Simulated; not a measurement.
**GeH3− (singlet): inputs that go wrong**

2 inputs are run for GeH3− (singlet) as typed; the log has to tell whether the result can be used and what must change.

Computed with an electronic-structure code, Gaussian basis. Level: the settings change from run to run.

28 further runs of the same task are left out: 6 for a known fault of the program, 11 that didn't finish, 11 set aside as unsound or not needed. Runs told in other sessions of the task aren't counted.

**1. The geometry**

The geometry is a PBE0/def2-TZVPD stationary point (not a proven minimum) of the parent state, kept for this charge and spin. No spin-orbit coupling is included. The filled d shell of Ge may be among the frozen orbitals whatever the setting's name suggests.

4 atoms, charge -1, spin multiplicity 1.

Atoms are counted from 1 here; the program's logs count them from 0.

Bond lengths: Ge1–H2 1.687 Å, Ge1–H3 1.687 Å, Ge1–H4 1.687 Å. Angles: H2–Ge1–H3 120.0°, H2–Ge1–H4 120.0°, H3–Ge1–H4 120.0°.

Geometry (Å):

```xyz
4
charge -1, multiplicity 1
Ge    0.0000    0.0000    0.0000
H     1.6859    0.0465   -0.0065
H    -0.8832    1.4368    0.0119
H    -0.8027   -1.4833   -0.0054
```

**2. Attempt 1**

in.yaml reads:

```yaml
crystal:
  periodic: [false, false, false]
  atoms:
    - {symbol: Ge, position_ang: [0.000000, 0.000000, 0.000000]}
    - {symbol: H, position_ang: [1.685905, 0.046488, -0.006500]}
    - {symbol: H, position_ang: [-0.883179, 1.436779, 0.011900]}
    - {symbol: H, position_ang: [-0.802727, -1.483267, -0.005400]}
basis:
  gaussian: {orbitals: def2-SVP}
total_charge: -1
hamiltonian: {xc: pbe0}
correlation: {method: fic_mrcisd_q, electrons: outside_noble_gas, active_space: {window: {electrons: 2, orbitals: 2}}}
accuracy: high
```

Launch:

```bash
dft run in.yaml --threads 1 --pin off --events-out ev --progress --plain --max-ram 2393MiB
```

The log of the run:

```text
Error: invalid value for `correlation.active_space`: it starts from restricted Hartree–Fock orbitals; set hamiltonian.xc: hf without magnetization.spin_polarized
```

It took 0.03 s on 1 thread of Arm Neoverse V2, shared host.

What is wrong: The run was refused. An active space is asked on a functional's orbitals. Cure: start from Hartree-Fock.

**3. Attempt 2**

in.yaml reads:

```yaml
crystal:
  periodic: [false, false, false]
  atoms:
    - {symbol: Ge, position_ang: [0.000000, 0.000000, 0.000000]}
    - {symbol: H, position_ang: [0.892181, 0.024601, -0.003440]}
    - {symbol: H, position_ang: [-0.467378, 0.760343, 0.006297]}
    - {symbol: H, position_ang: [-0.424803, -0.784945, -0.002858]}
basis:
  gaussian: {orbitals: def2-SVPD}
total_charge: -1
magnetization: {spin_polarized: false}
hamiltonian: {xc: hf}
output: {orbitals: {seedname: orbitals}}
```

The command is unchanged.

The log of the run:

```text
Functional definition: HF
  name "HF"
  cite "Fock, Z. Phys. 61, 126 (1930) doi:10.1007/BF01340294"
  parent pbe
  exchange = exact_x
  correlation = 0
603 factors; integrals over basis functions are off by at most 6.7e-4 eV
mean field evaluation 1: about -56476.8212 eV, gradient 2.1e1 eV
mean field evaluation 2: about -56476.8249 eV, gradient 2.1e1 eV
mean field evaluation 4: about -56477.6912 eV, gradient 2.1e0 eV
mean field evaluation 8: about -56477.7096 eV, gradient 1.3e-2 eV
mean field -56477.70963253 eV, -2075.5175470289 hartree, gradient 2.1e-5 eV, S^2 0.000000; 0 other end points of the search recorded, 0 dependent functions left out
reference -56477.70963253 eV, -2075.5175470289 hartree; 18, 18 occupied and 44, 44 virtual orbitals, 603 factors
Total energy: -56477.70963253 eV, -2075.5175470289 hartree
```

It took 0.45 s on 1 thread of Arm Neoverse V2, shared host.

Diagnosis: The run converged, which proves nothing about the input. The coordinates are scaled by the bohr-ångström factor. The shortest distance is 0.89 Å, against 1.69 Å in the geometry of step 1. Its energy belongs to another geometry. Fix: restore the coordinates in ångström.

**4. How the runs ended**

| attempt | level | ended | cause | time |
| --- | --- | --- | --- | --- |
| 1 | MRCISD+Q(2,2)/def2-SVP | refused | an active space is asked on a functional's orbitals | 0.03 s |
| 2 | HF/def2-SVPD | converged | the coordinates are scaled by the bohr-ångström factor | 0.45 s |

1 refused, 1 converged. The input that converges on a wrong geometry or spin is the dangerous one: no error points at it, so geometry and ⟨S²⟩ have to be checked.

The anion's highest level is positive in at least one run, so there the basis alone may hold the extra electron.
